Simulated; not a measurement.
# In3Sb: densities and their differences, part 2 of 2

Aim: see in In3Sb how the density differs from that of free atoms, which states sit where, where an added electron goes, where a hole goes and how expansion changes the bonding charge. The geometry is as listed and is not relaxed.

DFT r2SCAN, scalar-relativistic, plane waves, PAW.

**5. Adding 0.1 electron a cell**

A uniform background keeps the cell neutral, and the atoms stay fixed.

input.yaml reads:

```yaml
crystal:
  lattice:
    - [4.836962, 0.0, 0.0]
    - [0.0, 4.836962, 0.0]
    - [0.0, 0.0, 4.836962]
  atoms:
    - { symbol: In, position: [0.5, 0.5, 0.0] }
    - { symbol: In, position: [0.5, 0.0, 0.5] }
    - { symbol: In, position: [0.0, 0.5, 0.5] }
    - { symbol: Sb, position: [0.0, 0.0, 0.0] }
total_charge: -0.1
basis:
  ecutwfc: 500
  fft_grid_basis: typed
kpoints:
  mp_grid: { grid: [8, 8, 8] }
hamiltonian:
  xc: r2scan
scf:
  occupations: { method: gaussian, width: 0.05 }
output:
  forces: true
  stress: true
  eigenvalues: true
  bader: true
  write_density: true
  volumetric_format: npy
```

Command:

```
$ dft run input.yaml --threads 1 --pin off --max-ram 2560MiB --backend cpu --events-out ev --progress --plain --runs-dir out
```

The program printed:

```text
Warning: RAYON_NUM_THREADS=1 ignored (pool sized by the plan → 1); use --threads N
Engine: dft, x86_64-unknown-linux-gnu
Pseudopotentials: kind: paw
Pseudopotential: In, paw, valence charge 13, recommended cutoff 500 eV (meta_gga), In.paw
Pseudopotential: Sb, paw, valence charge 15, recommended cutoff 500 eV (meta_gga), Sb.paw
Functional definition: r2SCAN
  parameter k0 = 0.174
  parameter k1 = 0.065
  parameter a1 = 4.9479
  exchange = r2scan_x(k0 = k0, k1 = k1, a1 = a1)
  correlation = r2scan_c
Crystal: 4 atoms, lattice volume = 113.167 Å³
Basis set: ecut = 500 eV, 2897 PW (Γ), exchange–correlation on 144×144×144 points (64 copies of the dense FFT grid, shifted against one another)
Bands: 33, of which v1, the nominal top of the filled ones, is band 27 counted from 1 (26 counted from 0)
Symmetry: 48 space group operations
Space group: Pm-3m (ITA 221), of the structure as read, at distance tolerance 4.8e-5 Å
k-points: 35 of 512
Non-local potential: In, projectors of the file, l = 0: 2, l = 1: 2, l = 2: 2, l = 3: 2
Non-local potential: Sb, projectors of the file, l = 0: 2, l = 1: 2, l = 2: 2, l = 3: 2
PAW form: soft (Blöchl's): semilocal exchange-correlation on the pseudo side does not see the compensation charge
PAW frozen core: In, regenerated for the run's functional (the file was generated under x = pbe(κ = 0.804, μ = 0.2195149727645171), c = pbe(β = 0.06672455060314922))
PAW frozen core: Sb, regenerated for the run's functional (the file was generated under x = pbe(κ = 0.804, μ = 0.2195149727645171), c = pbe(β = 0.06672455060314922))
PAW one-centre angular grid: In, 590 points (default); XC on 289 of its mesh's 2783 points in the sphere
PAW one-centre angular grid: Sb, 590 points (default); XC on 160 Gauss nodes
Initial density: superposition of atomic densities (neutral atoms scaled as one to the charged cell's electrons: chi_scale 0, normalization atom), corrected by the library's trained network
Initial wavefunctions: pseudopotential atomic-orbital guess
Functional: x = r2scan, c = r2scan; τ floored in thin density (d = 2e-4 eV/Å³)
SCF iter   1: F=—  HF=-23333.384176 eV  |F-HF|=—  |Δ(HF+E_count)|=         —  Δρ=4.09e-3  dr2=1.32e-2  dr2_τ=1.99e-3  ethr=1.77e-3  ⟨swp⟩=8.5  Hψ=5231  notcnv=0
preconditioner: auto → Kerker (q_TF=auto, 2.413 Å⁻¹)  [metal: Δε(μ)=0.036 eV  Ē_g=14.500 eV  σ=0.050 eV  W_gap=0.38  n_scr=26 (ndim 8)  ℏωp=23.2 eV  f_vac=0.000  D(μ)=3.10/eV (n_scr^D=18)]
SCF iter   2: F=—  HF=-23333.403576 eV  |F-HF|=—  |Δ(HF+E_count)|=   1.94e-2  Δρ=2.42e-3  dr2=6.69e-3  dr2_τ=1.58e-4  ethr=2.45e-5  ⟨swp⟩=2.0  Hψ=2327  notcnv=0  defer=46
SCF iter   3: F=—  HF=-23333.405762 eV  |F-HF|=—  |Δ(HF+E_count)|=   2.19e-3  Δρ=9.40e-4  dr2=9.91e-4  dr2_τ=2.93e-5  ethr=1.24e-5  ⟨swp⟩=2.3  Hψ=1940  notcnv=0  defer=46
SCF iter   4: F=—  HF=-23333.406169 eV  |F-HF|=—  |Δ(HF+E_count)|=   4.07e-4  Δρ=2.48e-4  dr2=1.70e-4  dr2_τ=9.92e-7  ethr=1.83e-6  ⟨swp⟩=2.0  Hψ=1349  notcnv=0  defer=46
SCF iter   5: F=—  HF=-23333.406271 eV  |F-HF|=—  |Δ(HF+E_count)|=   1.02e-4  Δρ=1.32e-4  dr2=4.69e-5  dr2_τ=2.79e-7  ethr=3.15e-7  ⟨swp⟩=2.0  Hψ=1357  notcnv=0  defer=46
SCF iter   6: F=—  HF=-23333.406303 eV  |F-HF|=—  |Δ(HF+E_count)|=   3.21e-5  Δρ=4.37e-5  dr2=5.06e-6  dr2_τ=1.61e-8  ethr=8.67e-8  ⟨swp⟩=2.8  Hψ=2033  notcnv=0  defer=46
SCF iter   7: F=—  HF=-23333.406306 eV  |F-HF|=—  |Δ(HF+E_count)|=   2.22e-6  Δρ=1.48e-5  dr2=2.96e-7  dr2_τ=6.96e-9  ethr=9.34e-9  ⟨swp⟩=2.7  Hψ=1885  notcnv=0  defer=46
SCF iter   8: F=-23333.406306 eV  HF=-23333.406306 eV  |F-HF|=3.51e-8  |Δ(HF+E_count)|=   3.65e-7  Δρ=5.28e-6  dr2=4.56e-8  dr2_τ=4.70e-10  ethr=1.85e-10  ⟨swp⟩=9.7  Hψ=5330  notcnv=0
SCF 1 converged in 8 iterations: F = -23333.406306 eV  dr2 = 4.56e-8
SCF converged after 8 iterations
Free energy (F): -23333.406306 eV
Harris-Foulkes:  -23333.406306 eV  (|F-HF|=3.51e-8)
Internal energy: -23333.402335 eV  (E = F + TS)
E sigma→0 (E₀):  -23333.404320 eV
Entropy (-TS):   -0.003971 eV (-0.993 meV/atom)
Fermi energy:    9.449679 eV
--- Per-component energies (eV) ---
  E_band       = -295.536813
  E_kinetic    = 927.422285
  E_local      = -4868.340709  (includes V_loc(G=0)·N_el)
  E_nonlocal   = 1462.389196
  E_hartree    = 2002.775084
  E_xc         = -732.147248
  E_vxc        = -425.776254  (∫ρ·V_xc dr)
  E_paw        = -17143.722126  (= ΣΔE_a)
  E_vpaw       = -1426.699729  (= ΣTr[D̂ρ^β])
  E_aug_tail   = 0.000022  (compensation charges beyond the density's cutoff)
  E_vtau       = 29.916479  (kinetic-family band-sum trace: ∫τ·v_τ [+ j·A + Jᵃ·Aᵃ] dr)
  E_ewald      = -4985.181514
  E_core_change = 3.402675  (= ΣΔE_core)
  E_smearing   = -0.003971  (= −TS)
  E_closure    = 0.000000  (closes the sum)
  E_deformation_potential = -1.491951  (in the stress; not in F)
  Σ components = -23333.406306   (vs F -23333.406306, Δ=0.00e0)
--- Forces (eV/Å), atoms counted from 1 ---
  atom   1  In     0.00000000     0.00000000     0.00000000
  atom   2  In    -0.00000000    -0.00000000     0.00000000
  atom   3  In     0.00000000     0.00000000    -0.00000000
  atom   4  Sb    -0.00000000     0.00000000    -0.00000000
  max |Σ_I F_I| component: 2.89e-29 eV/Å
--- Stress (GPa, compression-positive) ---
       -1.566034       0.000000       0.000000
       -0.000000      -1.566034       0.000000
        0.000000       0.000000      -1.566034
  P = ⅓ Tr σ = -1.5660 GPa (-15.660 kbar)
--- Band table (eV; the first three rows and the last of 35) ---
  k-point 0: bands = ["-20.0800", "-20.0800", "-20.0792", "-20.0792", "-20.0792", "-5.8254", "-5.8254", "-5.8254", "-5.8242", "-5.6972", "-5.6972", "-5.5784", "-5.5784", "-5.5784", "-5.5128", "-5.5128", "-5.4485", "-5.4057", "-5.4057", "-5.4057", "-1.3997", "4.0530", "6.4451", "6.4451", "6.4451", "7.1617", "7.1617", "11.8467", "11.8467", "11.8467", "13.5499", "13.5499", "13.5499"]
  k-point 1: bands = ["-20.0800", "-20.0799", "-20.0792", "-20.0792", "-20.0792", "-5.8228", "-5.8125", "-5.8117", "-5.8117", "-5.6956", "-5.6882", "-5.5810", "-5.5800", "-5.5800", "-5.5215", "-5.5126", "-5.4560", "-5.4225", "-5.4225", "-5.4057", "-1.3123", "3.7106", "5.7994", "6.5652", "6.5652", "7.2263", "8.3479", "11.4978", "11.5838", "11.5839", "12.9050", "13.2990", "13.2990"]
  k-point 2: bands = ["-20.0800", "-20.0794", "-20.0793", "-20.0793", "-20.0792", "-5.8165", "-5.7807", "-5.7724", "-5.7724", "-5.6915", "-5.6637", "-5.5873", "-5.5845", "-5.5845", "-5.5464", "-5.5123", "-5.4767", "-5.4689", "-5.4689", "-5.4056", "-1.0640", "2.8567", "5.5398", "6.9122", "6.9122", "7.4035", "9.7718", "10.7478", "10.7478", "11.1614", "11.8734", "13.3569", "13.3569"]
  k-point 34: bands = ["-20.0798", "-20.0798", "-20.0798", "-20.0783", "-20.0783", "-5.7910", "-5.7369", "-5.7369", "-5.7369", "-5.7046", "-5.7046", "-5.7046", "-5.5498", "-5.5498", "-5.5498", "-5.5428", "-5.5428", "-5.4388", "-5.4388", "-5.4388", "0.6806", "4.9528", "4.9528", "4.9528", "5.3465", "5.3465", "5.3465", "6.2014", "15.0608", "15.0608", "15.0608", "17.7048", "17.7048"]
--- Bader charges: 4 sites ---
  site symbol  charge [e]  shift [e]
     0     In      0.1602     0.0000
     1     In      0.1602     0.0000
     2     In      0.1602     0.0000
     3     Sb     -0.5806     0.0000
  estimated error of the sums over rays = 2.4e-4 e
```

It took 27 s on 1 thread of Intel Xeon Platinum 8488C (Sapphire Rapids), shared host; peak memory 0.7 GiB.

Change of density for each electron added.

Density after less before, for each carrier, in a lattice plane of the grid's cell (edges 4.84 and 4.84 Å, at 0.000 of the third edge), which holds In and Sb.

Values in 10⁻³ per Å³, 12 rows by 12 columns:
```
  7.95   3.60  13.93  14.47   8.71   5.12   4.02   5.12   8.71  14.47  13.93   3.60
 11.16  13.93  15.38  11.24   7.61   5.93   5.53   5.93   7.61  11.24  15.38  13.93
 15.89  14.47  11.24   8.64   8.18   9.01   9.48   9.01   8.18   8.64  11.24  14.47
  9.45   8.71   7.61   8.18  10.53  11.06   9.85  11.06  10.53   8.18   7.61   8.71
  5.21   5.12   5.93   9.01  11.06   3.96  -2.30   3.96  11.06   9.01   5.93   5.12
  3.93   4.02   5.53   9.48   9.85  -2.30 -13.02  -2.30   9.85   9.48   5.53   4.02
  5.21   5.12   5.93   9.01  11.06   3.96  -2.30   3.96  11.06   9.01   5.93   5.12
  9.45   8.71   7.61   8.18  10.53  11.06   9.85  11.06  10.53   8.18   7.61   8.71
 15.89  14.47  11.24   8.64   8.18   9.01   9.48   9.01   8.18   8.64  11.24  14.47
 11.16  13.93  15.38  11.24   7.61   5.93   5.53   5.93   7.61  11.24  15.38  13.93
  7.95   3.60  13.93  14.47   8.71   5.12   4.02   5.12   8.71  14.47  13.93   3.60
 21.16   7.95  11.16  15.89   9.45   5.21   3.93   5.21   9.45  15.89  11.16   7.95
```
Columns run along the first of these edges and rows up along the second, over one cell in 12 and 12 even steps from the bottom left corner. Atoms in the plane (fractional): In at (0.50, 0.50), Sb at (0.00, 0.00).

**On which atoms does the carrier sit?**

- In space (atomic cells sized by Bader volumes, not orbital character) the change of density that the added electron brings, screening included, divides as In about 70 % and Sb about 30 %; this need not match the band edge's orbital character.
- Outside the cores it is densest 1.1 Å from an Sb nucleus.
- There is almost no counter-flow of charge.

**6. Removing 0.1 electron a cell**

A uniform background keeps the cell neutral, and the atoms stay fixed.

input.yaml reads:

```yaml
crystal:
  lattice:
    - [4.836962, 0.0, 0.0]
    - [0.0, 4.836962, 0.0]
    - [0.0, 0.0, 4.836962]
  atoms:
    - { symbol: In, position: [0.5, 0.5, 0.0] }
    - { symbol: In, position: [0.5, 0.0, 0.5] }
    - { symbol: In, position: [0.0, 0.5, 0.5] }
    - { symbol: Sb, position: [0.0, 0.0, 0.0] }
total_charge: 0.1
basis:
  ecutwfc: 500
  fft_grid_basis: typed
kpoints:
  mp_grid: { grid: [8, 8, 8] }
hamiltonian:
  xc: r2scan
scf:
  occupations: { method: gaussian, width: 0.05 }
output:
  forces: true
  stress: true
  eigenvalues: true
  bader: true
  write_density: true
  volumetric_format: npy
```

Command:

```
$ dft run input.yaml --threads 1 --pin off --max-ram 2560MiB --backend cpu --events-out ev --progress --plain --runs-dir out
```

The program printed, shortened:

```text
Warning: RAYON_NUM_THREADS=1 ignored (pool sized by the plan → 1); use --threads N
[...]
[... 4 set-up lines as earlier in the session ...]
[...]
Crystal: 4 atoms, lattice volume = 113.167 Å³
Basis set: ecut = 500 eV, 2897 PW (Γ), exchange–correlation on 144×144×144 points (64 copies of the dense FFT grid, shifted against one another)
Bands: 33, of which v1, the nominal top of the filled ones, is band 27 counted from 1 (26 counted from 0)
[... 2 set-up lines as earlier in the session ...]
k-points: 35 of 512
[...]
SCF converged after 8 iterations
Free energy (F): -23335.293681 eV
[...]
E sigma→0 (E₀):  -23335.291529 eV
Entropy (-TS):   -0.004305 eV (-1.076 meV/atom)
Fermi energy:    9.425226 eV
[...]
--- Forces (eV/Å), atoms counted from 1 ---
  atom   1  In    -0.00000000    -0.00000000    -0.00000000
  atom   2  In     0.00000000    -0.00000000     0.00000000
  atom   3  In     0.00000000    -0.00000000    -0.00000000
  atom   4  Sb    -0.00000000     0.00000000    -0.00000000
[...]
--- Stress (GPa, compression-positive) ---
       -1.330922       0.000000      -0.000000
        0.000000      -1.330922      -0.000000
       -0.000000      -0.000000      -1.330922
  P = ⅓ Tr σ = -1.3309 GPa (-13.309 kbar)
--- Band table (eV; the first three rows and the last of 35) ---
[...]
--- Bader charges: 4 sites ---
  site symbol  charge [e]  shift [e]
     0     In      0.2049     0.0000
     1     In      0.2049     0.0000
     2     In      0.2049     0.0000
     3     Sb     -0.5148     0.0000
  estimated error of the sums over rays = 2.6e-4 e
```

Wall time 26 s (1 thread of Intel Xeon Platinum 8488C (Sapphire Rapids), shared host); peak memory 0.7 GiB.

Change of density for each electron removed.

Density after less before, for each carrier, in a lattice plane of the grid's cell (edges 4.84 and 4.84 Å, at 0.000 of the third edge), which holds In and Sb.

Ten even steps from '0' (-21.32 × 10⁻³ per Å³) to '9' (7.15 × 10⁻³ per Å³):
```
235531234556665543213553
555422234556665543222455
443222344555555544322234
222223444555555544432222
222334444444444444443322
333444444433333444444433
444554443344444334445544
555555443456765434455555
666555434568886543455566
666555434679997643455566
666555434568886543455566
555555443456765434455555
444554443344444334445544
333444444433333444444433
222334444444444444443322
222223444555555544432222
443222344555555544322234
555422234556665543222455
235531234556665543213553
014531234556665543213541
```
Columns run along the first of these edges and rows up along the second, over one cell in 24 and 20 even steps from the bottom left corner. Atoms in the plane (fractional): In at (0.50, 0.50), Sb at (0.00, 0.00).

**Describe the change of density.**

In space (atomic cells sized by Bader volumes, not orbital character) the change of density that the hole brings, screening included, divides as In about 70 % and Sb about 30 %; this need not match the band edge's orbital character.
Outside the cores it is densest 1.1 Å from an Sb nucleus.
There is almost no counter-flow of charge.

**7. The cell at 112 % of its volume**

Fractional coordinates and the k mesh are kept.

input.yaml reads:

```yaml
crystal:
  lattice:
    - [5.0231793312, 0.0, 0.0]
    - [0.0, 5.0231793312, 0.0]
    - [0.0, 0.0, 5.0231793312]
  atoms:
    - { symbol: In, position: [0.5, 0.5, 0.0] }
    - { symbol: In, position: [0.5, 0.0, 0.5] }
    - { symbol: In, position: [0.0, 0.5, 0.5] }
    - { symbol: Sb, position: [0.0, 0.0, 0.0] }
basis:
  ecutwfc: 500
  fft_grid_basis: typed
kpoints:
  mp_grid: { grid: [8, 8, 8] }
hamiltonian:
  xc: r2scan
scf:
  occupations: { method: gaussian, width: 0.05 }
output:
  forces: true
  stress: true
  eigenvalues: true
  bader: true
  write_density: true
  volumetric_format: npy
  elf: true
```

Command:

```
$ dft run input.yaml --threads 1 --pin off --max-ram 2560MiB --backend cpu --events-out ev --progress --plain --runs-dir out
```

The program printed, shortened:

```text
Warning: RAYON_NUM_THREADS=1 ignored (pool sized by the plan → 1); use --threads N
[...]
[... 4 set-up lines as earlier in the session ...]
[...]
Crystal: 4 atoms, lattice volume = 126.747 Å³
Basis set: ecut = 500 eV, 3191 PW (Γ), exchange–correlation on 160×160×160 points (64 copies of the dense FFT grid, shifted against one another)
Bands: 33, of which v1, the nominal top of the filled ones, is band 27 counted from 1 (26 counted from 0)
[... 1 set-up line as earlier in the session ...]
Space group: Pm-3m (ITA 221), of the structure as read, at distance tolerance 5.0e-5 Å
k-points: 35 of 512
[...]
SCF converged after 8 iterations
Free energy (F): -23334.098979 eV
[...]
E sigma→0 (E₀):  -23334.096844 eV
Entropy (-TS):   -0.004270 eV (-1.067 meV/atom)
Fermi energy:    7.920789 eV
[...]
--- Forces (eV/Å), atoms counted from 1 ---
  atom   1  In    -0.00000000     0.00000000     0.00000000
  atom   2  In     0.00000000    -0.00000000     0.00000000
  atom   3  In     0.00000000    -0.00000000    -0.00000000
  atom   4  Sb    -0.00000000     0.00000000    -0.00000000
[...]
--- Stress (GPa, compression-positive) ---
       -4.184719       0.000000       0.000000
        0.000000      -4.184719       0.000000
        0.000000       0.000000      -4.184719
  P = ⅓ Tr σ = -4.1847 GPa (-41.847 kbar)
--- Band table (eV; the first three rows and the last of 35) ---
[...]
--- Bader charges: 4 sites ---
  site symbol  charge [e]  shift [e]
     0     In      0.1987     0.0000
     1     In      0.1987     0.0000
     2     In      0.1987     0.0000
     3     Sb     -0.5962     0.0000
  estimated error of the sums over rays = 2.8e-4 e
```

Run time: 29 s. Hardware: 1 thread of Intel Xeon Platinum 8488C (Sapphire Rapids), shared host; peak memory 0.78 GiB.

Deformation density at this volume.

Deformation density in a lattice plane of the grid's cell (edges 5.02 and 5.02 Å, at 0.000 of the third edge), which holds In and Sb.

Ten even steps from '0' (-25.36 × 10⁻³ e/Å³) to '9' (88.68 × 10⁻³ e/Å³):
```
652001222221112222210025
210012222221112222221001
000123332221112223332100
111233332221112223333211
222333332211011223333322
222333322100000122333322
222222211000000011222222
222222110012321001122222
112111100136763100111121
111111000158985100011111
112111100136763100111121
222222110012321001122222
222222211000000011222222
222333322100000122333322
222333332211011223333322
111233332221112223333211
000123332221112223332100
210012222221112222221001
652001222221112222210025
973001222221112222210037
```
Columns run along the first of these edges and rows up along the second, over one cell in 24 and 20 even steps from the bottom left corner. Atoms in the plane (fractional): In at (0.50, 0.50), Sb at (0.00, 0.00).

In–Sb (3.55 Å): Δρ is +0.01 e/Å³ at the midpoint. Outside the cores the largest gain is 0.02 e/Å³, 1.6 Å from an Sb nucleus, and the largest loss 0.03 e/Å³, at the edge of the In core regions. The rearranged charge, half the integral of |Δρ|, is about 0.13 e an atom. Bader charges: In +0.20 and Sb −0.60 e.

**8. Results**

The summary covers parts 1 to 2.

| quantity | value |
| --- | --- |
| gap on the mesh | none (metal) |
| pressure | -1.5 GPa |
| Bader charges | In +0.18, Sb -0.55 e |
| the states at the Fermi level | Sb 5p (40 %), In 5p (30 %) and In 5s (25 %) |
| at 112 % volume | -4.2 GPa, gap none (metal), Bader In +0.20, Sb -0.60 e |

In space (atomic cells sized by Bader volumes, not orbital character) the change of density that the added electron brings, screening included, divides as In about 70 % and Sb about 30 %; this need not match the band edge's orbital character. In space (atomic cells sized by Bader volumes, not orbital character) the change of density that the hole brings, screening included, divides as In about 70 % and Sb about 30 %; this need not match the band edge's orbital character. In–Sb goes from 3.42 to 3.55 Å with the volume, and the deformation density at its midpoint from +0.02 to +0.01 e/Å³. Spin-orbit coupling is left out for Sb.
